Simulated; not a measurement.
# CH6BGaO: trial inputs and their diagnosis

Aim: try 3 inputs for CH6BGaO as typed, read how each ends, and find what has to change.

The runs use an electronic-structure code, Gaussian basis; the settings change from run to run.

## Step 1: The geometry

The geometry comes from an earlier relaxation with PBE0-D4 in a triple-zeta def2 set; it is a stationary point, not always the lowest conformer.

SMILES `BC[O][GaH2]`, 10 atoms, charge 0, spin multiplicity 1.

Atoms are counted from 1 here; the program's logs count them from 0.

Bond lengths: B1–C2 1.546 Å, B1–H5 1.200 Å, B1–H6 1.197 Å, C2–O3 1.407 Å, C2–H7 1.109 Å, C2–H8 1.104 Å, O3–Ga4 1.786 Å, Ga4–H9 1.565 Å, Ga4–H10 1.555 Å. Angles: C2–B1–H5 121.8°, C2–B1–H6 118.7°, H5–B1–H6 119.5°, B1–C2–O3 119.7°, B1–C2–H7 103.6°, B1–C2–H8 109.7°, O3–C2–H7 108.2°, O3–C2–H8 111.6°, H7–C2–H8 102.3°, C2–O3–Ga4 122.4°, O3–Ga4–H9 116.6°, O3–Ga4–H10 113.7°, H9–Ga4–H10 129.7°.

## Step 2: Input 1

File in.yaml:

```yaml
crystal:
  periodic: [false, false, false]
  atoms:
    - {symbol: B, position_ang: [-0.410605, 1.406774, 0.083333]}
    - {symbol: C, position_ang: [-0.984487, 0.022528, -0.297709]}
    - {symbol: O, position_ang: [-0.379688, -1.144911, 0.213098]}
    - {symbol: Ga, position_ang: [1.214557, -1.415746, 0.248056]}
    - {symbol: H, position_ang: [0.369761, 1.280961, 0.833738]}
    - {symbol: H, position_ang: [-0.754639, 2.335759, -0.426524]}
    - {symbol: H, position_ang: [-1.868239, 0.164852, 0.097316]}
    - {symbol: H, position_ang: [-0.968051, 0.036770, -1.525512]}
    - {symbol: H, position_ang: [2.350056, -0.515814, -0.696367]}
    - {symbol: H, position_ang: [1.697614, -2.628034, 0.941814]}
basis:
  gaussian: {orbitals: def2-TZVPD}
hamiltonian: {xc: {name: B3LYP5}}
relax: {f_tol: 0.001, max_steps: 2}
```

Started as:

```bash
> dft run in.yaml --threads 4 --pin off --events-out ev --progress --plain --max-ram 10444MiB
```

Standard output:

```text
Functional definition: B3LYP5
  name "B3LYP5"
  cite "Stephens, Devlin, Chabalowski & Frisch, J. Phys. Chem. 98, 11623 (1994) doi:10.1021/j100096a001"
  cite "Becke, Phys. Rev. A 38, 3098 (1988) doi:10.1103/PhysRevA.38.3098"
  cite "Lee, Yang & Parr, Phys. Rev. B 37, 785 (1988) doi:10.1103/PhysRevB.37.785"
  cite "Vosko, Wilk & Nusair, Can. J. Phys. 58, 1200 (1980) doi:10.1139/p80-159"
  parameter a0 = 0.2
  parameter ax = 0.72
  parameter ac = 0.81
  exchange = (1 - a0 - ax)*slater_x + ax*b88_x + a0*exact_x
  correlation = (1 - ac)*vwn5_c + ac*lyp_c
1248 factors; their error is unknown
mean field evaluation 1: about -56222.5632 eV, gradient 6.7e1 eV
mean field evaluation 2: about -56188.1139 eV, gradient 1.4e2 eV
mean field evaluation 4: about -56230.7205 eV, gradient 1.1e1 eV
mean field evaluation 8: about -56230.8950 eV, gradient 1.8e-1 eV
mean field evaluation 16: about -56231.0156 eV, gradient 2.2e-4 eV
mean field -56231.01564382 eV, -2066.4517101591 hartree, gradient 1.1e-5 eV, S^2 0.000000; 0 other end points of the search recorded, 0 dependent functions left out
the calculation of the forces begins
reference -56231.01595414 eV, -2066.4517215630 hartree; 28, 28 occupied and 194, 194 virtual orbitals, 1248 factors
relax step   1: F+E_penalty+E_count = -56231.01564382 eV  Δ(F+E_penalty+E_count) = +0.000e0 eV  max|allowed force component| = 7.058e0 eV/Å  Δτ_max = 0.0000 Å  (33 SCF iters, accepted)
these checks for a lower state are left out or cut short: starts, cluster_reference, orbital_swaps, neighbouring_geometries, increment
1248 factors; their error is unknown
mean field -56232.42077033 eV, -2066.5033476060 hartree, gradient 1.4e-5 eV, S^2 0.000000; 0 other end points of the search recorded, 0 dependent functions left out
the calculation of the forces begins
reference -56232.42108036 eV, -2066.5033589992 hartree; 28, 28 occupied and 194, 194 virtual orbitals, 1248 factors
relax step   2: F+E_penalty+E_count = -56232.42077033 eV  Δ(F+E_penalty+E_count) = -1.405e0 eV  max|allowed force component| = 2.660e0 eV/Å  Δτ_max = 0.1937 Å  (42 SCF iters, accepted)
Error: geometry relaxation did not converge after 2 steps: max|allowed force component| = 2.66e0 eV/Å (threshold 1.0e-3). Raise `relax.max_steps` over both its present limit and 2, loosen `relax.f_tol`, or start from a geometry closer to equilibrium. Where this run's directory can be resumed (`checkpoint.write`), a resume goes on for up to `relax.max_steps` more
```

Run time: 6 s. Hardware: 4 threads of Intel Xeon Platinum 8488C, shared host; peak memory 0.63 GiB.

**Diagnosis.** It stopped unconverged. The relaxation is allowed too few steps for its threshold. The start was also shaken off the relaxed geometry, so there is far to go. Cure: raise relax.max_steps.

## Step 3: Input 2

File in.yaml:

```yaml
crystal:
  periodic: [false, false, false]
  atoms:
    - {symbol: B, position_ang: [-0.400823, 1.445636, 0.120919]}
    - {symbol: C, position_ang: [-0.976457, 0.071913, -0.293621]}
    - {symbol: O, position_ang: [-0.423996, -1.105665, 0.242351]}
    - {symbol: Ga, position_ang: [1.334183, -1.420889, 0.249236]}
    - {symbol: H, position_ang: [0.469029, 1.544760, 0.941168]}
    - {symbol: Xx, position_ang: [-0.871040, 2.435310, -0.362070]}
    - {symbol: H, position_ang: [-2.039770, 0.129297, 0.017557]}
    - {symbol: H, position_ang: [-1.056773, 0.018408, -1.393711]}
    - {symbol: H, position_ang: [2.231799, -0.396472, -0.522191]}
    - {symbol: H, position_ang: [1.733848, -2.722297, 1.000382]}
basis:
  gaussian: {orbitals: aug-pcseg-2}
hamiltonian: {xc: {name: B2PLYP}}
```

The command is unchanged.

Standard output:

```text
Error: YAML parse error: error: line 9 column 16: `Xx` is not an element symbol (H … Og, case-exact)
  --> <input>:9:16
   |
 7 |     - {symbol: Ga, position_ang: [1.334183, -1.420889, 0.249236]}
 8 |     - {symbol: H, position_ang: [0.469029, 1.544760, 0.941168]}
 9 |     - {symbol: Xx, position_ang: [-0.871040, 2.435310, -0.362070]}
   |                ^ `Xx` is not an element symbol (H … Og, case-exact)
10 |     - {symbol: H, position_ang: [-2.039770, 0.129297, 0.017557]}
11 |     - {symbol: H, position_ang: [-1.056773, 0.018408, -1.393711]}
   |
```

It took 0.05 s on 4 threads of Intel Xeon Platinum 8488C, shared host.

What is wrong: The program refused the input. An element symbol is wrong. Cure: correct the symbol.

## Step 4: Input 3

File in.yaml:

```yaml
crystal:
  periodic: [false, false, false]
  atoms:
    - {symbol: B, position_ang: [-0.400823, 1.445636, 0.120919]}
    - {symbol: C, position_ang: [-0.976457, 0.071913, -0.293621]}
    - {symbol: O, position_ang: [-0.423996, -1.105665, 0.242351]}
    - {symbol: Ga, position_ang: [1.334183, -1.420889, 0.249236]}
    - {symbol: H, position_ang: [0.469029, 1.544760, 0.941168]}
    - {symbol: H, position_ang: [-0.871040, 2.435310, -0.362070]}
    - {symbol: H, position_ang: [-2.039770, 0.129297, 0.017557]}
    - {symbol: H, position_ang: [-1.056773, 0.018408, -1.393711]}
    - {symbol: H, position_ang: [2.231799, -0.396472, -0.522191]}
    - {symbol: H, position_ang: [1.733848, -2.722297, 1.000382]}
basis:
  gaussian: {orbitals: cc-pVDZ, fitting: {mean_field: cc-pVTZ-jkfit}, nuclear_model: gaussian}
magnetization: {spin_polarized: true, initial_magnetization: 4}
hamiltonian: {xc: {name: PBE0}}
output: {forces: true}
```

Launched as before.

Standard output:

```text
Functional definition: PBE0
  name "PBE0"
  cite "Adamo & Barone, J. Chem. Phys. 110, 6158 (1999) doi:10.1063/1.478522"
  cite "Perdew, Burke & Ernzerhof, Phys. Rev. Lett. 77, 3865 (1996) doi:10.1103/PhysRevLett.77.3865"
  parent pbe
  parameter a = 0.25
  parameter kappa = 0.804
  parameter beta = 0.06672455060314922
  exchange = (1 - a)*pbe_x(kappa = kappa, mu = beta*pi^2/3) + a*exact_x
  correlation = pbe_c(beta = beta)
624 factors; integrals over basis functions are off by at most 1.0e-1 eV
mean field evaluation 1: about -56208.2708 eV, gradient 2.6e1 eV
mean field evaluation 2: about -56182.1908 eV, gradient 5.2e1 eV
mean field evaluation 4: about -56212.4359 eV, gradient 7.5e0 eV
mean field evaluation 8: about -56213.1448 eV, gradient 1.0e0 eV
mean field evaluation 16: about -56213.1586 eV, gradient 5.9e-3 eV
mean field evaluation 32: about -56213.1586 eV, gradient 1.8e-5 eV
mean field -56213.15860855 eV, -2065.7954762166 hartree, gradient 1.8e-5 eV, S^2 6.010469; 6 other end points of the search recorded, 0 dependent functions left out
the calculation of the forces begins
reference -56213.15864448 eV, -2065.7954775372 hartree; 30, 26 occupied and 69, 73 virtual orbitals, 624 factors
Total energy: -56213.15864448 eV, -2065.7954775372 hartree
Atom 0 at    -0.400823     1.445636     0.120919 Å, force     1.414342     1.648569     0.395499 eV/Å
Atom 1 at    -0.976457     0.071913    -0.293621 Å, force    -2.233008    -4.613634     0.082170 eV/Å
Atom 2 at    -0.423996    -1.105665     0.242351 Å, force    -3.649089     3.656171    -0.986849 eV/Å
Atom 3 at     1.334183    -1.420889     0.249236 Å, force     2.374930    -1.179766     0.380168 eV/Å
Atom 4 at     0.469029     1.544760     0.941168 Å, force     0.828540    -0.057661     0.579913 eV/Å
Atom 5 at    -0.871040     2.435310    -0.362070 Å, force    -0.351845     0.386645    -0.195593 eV/Å
Atom 6 at    -2.039770     0.129297     0.017557 Å, force    -0.099330    -0.272126     0.481921 eV/Å
Atom 7 at    -1.056773     0.018408    -1.393711 Å, force     0.936265     0.021915    -0.542662 eV/Å
Atom 8 at     2.231799    -0.396472    -0.522191 Å, force     0.433987     0.524219    -0.258730 eV/Å
Atom 9 at     1.733848    -2.722297     1.000382 Å, force     0.345209    -0.114332     0.064161 eV/Å
Dipole moment:    -0.128928    -0.221165    -0.239750 e Å
```

Run time: 3.2 s. Hardware: 4 threads of Intel Xeon Platinum 8488C, shared host.

Diagnosis: The run converged, but a converged run isn't a right one. The spin is set far too high for this molecule. It asks for 4 unpaired electrons; the ground state has 0. Its energy belongs to an excited spin state, not the ground state. Fix: set initial_magnetization back to that of the ground state.

## Step 5: Summary

| input | level | ended | cause | time |
| --- | --- | --- | --- | --- |
| 1 | B3LYP5/def2-TZVPD | not converged | the relaxation is allowed too few steps for its threshold | 6 s |
| 2 | B2PLYP/aug-pcseg-2 | refused | an element symbol is wrong | 0.05 s |
| 3 | PBE0/cc-pVDZ | converged | the spin is set far too high for this molecule | 3.2 s |

**Reading.** 1 not converged, 1 refused, 1 converged. A refusal costs next to no computing time. The dangerous case is the input that converges on a wrong geometry, charge, spin, basis or grid: often only a look at the input shows it.
